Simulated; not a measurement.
**FH4NOSn: inputs that go wrong**

Aim: try 3 inputs for FH4NOSn as typed, read how each ends, and find what has to change.

Program: an electronic-structure code, Gaussian basis. Level of theory: the settings change from run to run. These are calculated values, not measurements.

## 1. The relaxed structure

The structure was relaxed beforehand with PBE0-D4 in a triple-zeta def2 set. Sn takes a core potential in def2 sets; no spin-orbit term is included.

SMILES `[NH2][SnH]([OH])[F]`, 8 atoms, charge 0, spin multiplicity 1.

Atoms are counted from 1 here; the program's logs count them from 0.

Bond lengths: N1–Sn2 1.992 Å, N1–H5 1.011 Å, N1–H6 1.011 Å, Sn2–O3 1.945 Å, Sn2–F4 1.930 Å, Sn2–H7 1.694 Å, O3–H8 0.961 Å. Angles: Sn2–N1–H5 115.5°, Sn2–N1–H6 113.7°, H5–N1–H6 109.0°, N1–Sn2–O3 105.0°, N1–Sn2–F4 112.5°, N1–Sn2–H7 114.5°, O3–Sn2–F4 102.4°, O3–Sn2–H7 115.6°, F4–Sn2–H7 106.4°, Sn2–O3–H8 112.0°.

As a file:

```xyz
8

N    -0.6672    1.4109    0.0465
Sn    0.3039   -0.2927    0.3967
O     1.3300   -0.6306   -1.2210
F    -0.8784   -1.8172    0.4622
H    -1.3163    1.6974    0.7664
H    -1.1372    1.4352   -0.8488
H     1.1878   -0.3119    1.8419
H     1.2694   -1.5482   -1.4998
```

## 2. Try 1

File in.yaml:

```yaml
crystal:
  periodic: [false, false, false]
  atoms:
    - {symbol: N, position_ang: [-0.640547, 1.354439, 0.044607]}
    - {symbol: Sn, position_ang: [0.291732, -0.281024, 0.380843]}
    - {symbol: O, position_ang: [1.276779, -0.605381, -1.172116]}
    - {symbol: F, position_ang: [-0.843246, -1.744513, 0.443705]}
    - {symbol: H, position_ang: [-1.263612, 1.629507, 0.735787]}
    - {symbol: H, position_ang: [-1.091695, 1.377751, -0.814820]}
    - {symbol: H, position_ang: [1.140316, -0.299432, 1.768180]}
    - {symbol: H, position_ang: [1.218593, -1.486261, -1.439851]}
basis:
  gaussian: {orbitals: cc-pVTZ-rifit}
magnetization: {spin_polarized: true, initial_magnetization: 2}
hamiltonian: {xc: {name: r2SCAN0}}
output: {forces: true}
```

Started as:

```
dft run in.yaml --threads 2 --pin off --events-out ev --progress --plain --max-ram 4352MiB
```

Output:

```text
Functional definition: r2SCAN0
  name "r2SCAN0"
  cite "Bursch, Neugebauer, Ehlert & Grimme, J. Chem. Phys. 156, 134105 (2022) doi:10.1063/5.0086040"
  cite "Furness, Kaplan, Ning, Perdew & Sun, J. Phys. Chem. Lett. 11, 8208 (2020) doi:10.1021/acs.jpclett.0c02405"
  cite "Furness, Kaplan, Ning, Perdew & Sun, J. Phys. Chem. Lett. 11, 9248 (2020) doi:10.1021/acs.jpclett.0c03077"
  parent r2scan
  parameter a = 0.25
  parameter k0 = 0.174
  parameter k1 = 0.065
  parameter a1 = 4.9479
  exchange = (1 - a)*r2scan_x(k0 = k0, k1 = k1, a1 = a1) + a*exact_x
  correlation = r2scan_c
Error: <dir> the basis set cc-pVTZ-RIFIT has no functions for Sn
```

Run time: 0.25 s. Hardware: 2 threads of Arm Neoverse V2, shared host.

Diagnosis: Refused before any calculation. The basis set is misnamed or doesn't suit the job. It also asks for charge 0 and multiplicity 3, another species or state than the molecule above. Its coordinates are also moved off the relaxed structure. Fix: name an orbital basis set that the library holds for every element here, and set charge and spin to those of the species named.

## 3. Try 2

File in.yaml:

```yaml
crystal:
  periodic: [false, false, false]
  atoms:
    - {symbol: N, position_ang: [-0.551159, 1.273424, 0.049435]}
    - {symbol: Sn, position_ang: [0.075348, -0.108559, 0.172335]}
    - {symbol: O, position_ang: [1.328095, -0.636386, -1.311207]}
    - {symbol: F, position_ang: [-0.748395, -1.988715, 0.453770]}
    - {symbol: H, position_ang: [-0.998805, 1.476761, 1.086706]}
    - {symbol: H, position_ang: [-1.323161, 1.334138, -0.850375]}
    - {symbol: H, position_ang: [1.467614, -0.381043, 1.938395]}
    - {symbol: H, position_ang: [1.464889, -1.452567, -1.459553]}
basis:
  gaussian: {orbitals: def2-TZVPD}
hamiltonian: {xc: {name: r2SCAN50}, dispersion: d3bj}
relax: {f_tol: 0.0001, max_steps: 2}
```

Same command.

Output:

```text
Warning: the engine holds no damping parameters fitted to this dispersion correction and functional, so the run takes those fitted to r2scan50 beside the three-body term, which d3bj leaves out (hamiltonian.dispersion, under Limitations)
Functional definition: r2SCAN50
  name "r2SCAN50"
  cite "Bursch, Neugebauer, Ehlert & Grimme, J. Chem. Phys. 156, 134105 (2022) doi:10.1063/5.0086040"
  cite "Furness, Kaplan, Ning, Perdew & Sun, J. Phys. Chem. Lett. 11, 8208 (2020) doi:10.1021/acs.jpclett.0c02405"
  cite "Furness, Kaplan, Ning, Perdew & Sun, J. Phys. Chem. Lett. 11, 9248 (2020) doi:10.1021/acs.jpclett.0c03077"
  parent r2scan
  parameter a = 0.5
  parameter k0 = 0.174
  parameter k1 = 0.065
  parameter a1 = 4.9479
  exchange = (1 - a)*r2scan_x(k0 = k0, k1 = k1, a1 = a1) + a*exact_x
  correlation = r2scan_c
1365 factors; their error is unknown
mean field evaluation 1: about -12132.0697 eV, gradient 7.7e1 eV
mean field evaluation 2: about -12126.3267 eV, gradient 9.6e1 eV
mean field evaluation 4: about -12141.9388 eV, gradient 4.3e0 eV
mean field evaluation 8: about -12141.9714 eV, gradient 3.1e-2 eV
mean field evaluation 16: about -12142.1473 eV, gradient 3.7e-4 eV
mean field -12142.14726802 eV, -446.2156818568 hartree, gradient 7.3e-6 eV, S^2 0.000000; 0 other end points of the search recorded, 0 dependent functions left out
the calculation of the forces begins
reference -12142.14728246 eV, -446.2156823874 hartree; 25, 25 occupied and 184, 184 virtual orbitals, 1365 factors
relax step   1: F+E_penalty+E_count = -12142.19762121 eV  Δ(F+E_penalty+E_count) = +0.000e0 eV  max|allowed force component| = 3.336e1 eV/Å  Δτ_max = 0.0000 Å  (33 SCF iters, accepted)
these checks for a lower state are left out or cut short: starts, cluster_reference, orbital_swaps, neighbouring_geometries, increment
1365 factors; their error is unknown
mean field -12149.00256413 eV, -446.4676093420 hartree, gradient 2.6e-5 eV, S^2 0.000000; 0 other end points of the search recorded, 0 dependent functions left out
the calculation of the forces begins
reference -12149.00257787 eV, -446.4676098471 hartree; 25, 25 occupied and 184, 184 virtual orbitals, 1365 factors
relax step   2: F+E_penalty+E_count = -12149.05070110 eV  Δ(F+E_penalty+E_count) = -6.853e0 eV  max|allowed force component| = 7.767e0 eV/Å  Δτ_max = 0.1945 Å  (38 SCF iters, accepted)
Error: geometry relaxation did not converge after 2 steps: max|allowed force component| = 7.77e0 eV/Å (threshold 1.0e-4). Raise `relax.max_steps` over both its present limit and 2, loosen `relax.f_tol`, or start from a geometry closer to equilibrium. Where this run's directory can be resumed (`checkpoint.write`), a resume goes on for up to `relax.max_steps` more
```

It took 18 s on 2 threads of Arm Neoverse V2, shared host; peak memory 0.58 GiB.

What is wrong: The run did not converge. The relaxation is allowed too few steps for its threshold. The start was also shaken off the relaxed geometry, so there is far to go. Its coordinates are also moved off the relaxed structure. Cure: raise relax.max_steps.

## 4. Try 3

File in.yaml:

```yaml
crystal:
  periodic: [false, false, false]
  atoms:
    - {symbol: N, position_ang: [-0.666578, 1.437676, 0.072112]}
    - {symbol: Sn, position_ang: [0.308517, -0.289445, 0.368760]}
    - {symbol: O, position_ang: [1.365740, -0.643942, -1.250443]}
    - {symbol: F, position_ang: [-0.864145, -1.818876, 0.485376]}
    - {symbol: H, position_ang: [-1.357526, 1.699503, 0.796646]}
    - {symbol: H, position_ang: [-1.179644, 1.416773, -0.784436]}
    - {symbol: H, position_ang: [1.172375, -0.297824, 1.852729]}
    - {symbol: H, position_ang: [1.291067, -1.536440, -1.477734]}
basis:
  gaussian: {orbitals: def2-mTZVP}
hamiltonian: {xc: {name: M06-2X}}
output: {forces: true}
```

The command is unchanged.

Output:

```text
Error: YAML parse error: error: line 14 column 19: hamiltonian.xc: no functional is named "M06-2X"; the names, which are not case-sensitive, are SVWN5, SPW92, PBE, PBE0, PBEsol, revPBE, revPBE0, RPBE, rPW86-PBE, HSE06, wPBEh, LC-wPBE, HISS, HF, BLYP, B3LYP, B3LYP5, BHLYP, CAM-B3LYP, r2SCAN, r2SCANh, r2SCAN0, r2SCAN50, B97, wB97, wB97X, wB97X-V, B97M-V, wB97M-V, B2PLYP, B2GP-PLYP, PBE0-DH, PBE-QIDH
  --> <input>:14:19
   |
12 | basis:
13 |   gaussian: {orbitals: def2-mTZVP}
14 | hamiltonian: {xc: {name: M06-2X}}
   |                   ^ hamiltonian.xc: no functional is named "M06-2X"; the names, which are not case-sensitive, are SVWN5, SPW92, PBE, PBE0, PBEsol, revPBE, revPBE0, RPBE, rPW86-PBE, HSE06, wPBEh, LC-wPBE, HISS, HF, BLYP, B3LYP, B3LYP5, BHLYP, CAM-B3LYP, r2SCAN, r2SCANh, r2SCAN0, r2SCAN50, B97, wB97, wB97X, wB97X-V, B97M-V, wB97M-V, B2PLYP, B2GP-PLYP, PBE0-DH, PBE-QIDH
15 | output: {forces: true}
   |
```

Wall time 0.05 s (2 threads of Arm Neoverse V2, shared host).

**Diagnosis.** The program refused the input. The method's name isn't one that the program takes here. Its coordinates are also moved off the relaxed structure. Fix: name a functional that the program knows.

## 5. Summary

| try | level | ended | cause | time |
| --- | --- | --- | --- | --- |
| 1 | r2SCAN0/cc-pVTZ-rifit | refused | the basis set is misnamed or doesn't suit the job | 0.25 s |
| 2 | r2SCAN50/def2-TZVPD | not converged | the relaxation is allowed too few steps for its threshold | 18 s |
| 3 | M06-2X/def2-mTZVP | refused | the method's name isn't one that the program takes here | 0.05 s |

In words: 2 refused, 1 not converged. A refusal costs next to no computing time.
